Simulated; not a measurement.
# AlGa3N4: the cost of one run

Method: DFT PBE, scalar-relativistic, plane waves, PAW.

## Step 1: Starting point

It takes space group P-43m (No. 215, cubic). The conventional cell has a = 4.511 Å, b = 4.511 Å, c = 4.511 Å, α = 90.00°, β = 90.00°, γ = 90.00°. Al (site symmetry -43m) has 4 N at 1.91 Å in its first shell of neighbours. Ga (site symmetry -42m) has 4 N at 1.97 Å in its first shell of neighbours. N (site symmetry 3m) has 1 Al at 1.91 Å and 3 Ga at 1.97 Å in its first shell of neighbours.

Coordinates:

```cif
data_structure
_symmetry_space_group_name_H-M 'P 1'
_symmetry_Int_Tables_number 1
_cell_length_a 4.5114
_cell_length_b 4.5114
_cell_length_c 4.5114
_cell_angle_alpha 90.000
_cell_angle_beta 90.000
_cell_angle_gamma 90.000
_cell_volume 91.82
loop_
_atom_site_label
_atom_site_type_symbol
_atom_site_fract_x
_atom_site_fract_y
_atom_site_fract_z
_atom_site_occupancy
Al1 Al 0.00000 0.00000 0.00000 1
Ga1 Ga 0.50000 0.50000 0.00000 1
Ga2 Ga 0.50000 0.00000 0.50000 1
Ga3 Ga 0.00000 0.50000 0.50000 1
N1 N 0.75578 0.75578 0.24422 1
N2 N 0.75578 0.24422 0.75578 1
N3 N 0.24422 0.75578 0.75578 1
N4 N 0.24422 0.24422 0.24422 1
```

It goes back to an entry of the Materials Project, which need not be the stable form.

This cell was relaxed beforehand with the same method: volume 11.48 Å³/atom, gap on the mesh 2.15 eV.

## Step 2: What is varied

The energy is mapped over two homogeneous strains (x along [1 0 0], y along [0 1 0], z along [0 0 1] of the conventional cell).

- engineering shear strain xy: 7 values from −22.0 to 22.0 %
- normal strain along z: 7 values from −15 to 15 %

Nothing else is relaxed (fractional coordinates fixed). Energies count from the relaxed crystal. Points are written as (first, second).

## Step 3: Point (−7.3 %, −15 %)

Contents of input.yaml:

```yaml
crystal:
  lattice:
    - [4.5114408776, -0.1653443082, 0.0]
    - [-0.1653443082, 4.5114408776, 0.0]
    - [0.0, 0.0, 3.834724746]
  atoms:
    - { symbol: Al, position: [0.0, 0.0, 0.0] }
    - { symbol: Ga, position: [0.5, 0.5, 0.0] }
    - { symbol: Ga, position: [0.5, 0.0, 0.5] }
    - { symbol: Ga, position: [0.0, 0.5, 0.5] }
    - { symbol: "N", position: [0.755779768, 0.755779768, 0.244220232] }
    - { symbol: "N", position: [0.755779768, 0.244220232, 0.755779768] }
    - { symbol: "N", position: [0.244220232, 0.755779768, 0.755779768] }
    - { symbol: "N", position: [0.244220232, 0.244220232, 0.244220232] }
basis:
  ecutwfc: 520.0
kpoints:
  mp_grid: { grid: [6, 6, 6] }
hamiltonian:
  xc: pbe
  pseudopotentials: { kind: paw, paw: { folder: soft_1 } }
scf:
  occupations: { method: gaussian, width: 0.05 }
output:
  forces: true
  stress: true
  eigenvalues: true
```

Run with:

```bash
dft run input.yaml --threads 2 --pin off --max-ram 4096MiB --backend cpu --events-out ev --progress --plain --runs-dir out
```

What time and memory should one allow on 2 threads of Arm Neoverse N1, shared host?

About 23 s, with a peak of 0.43 GiB.
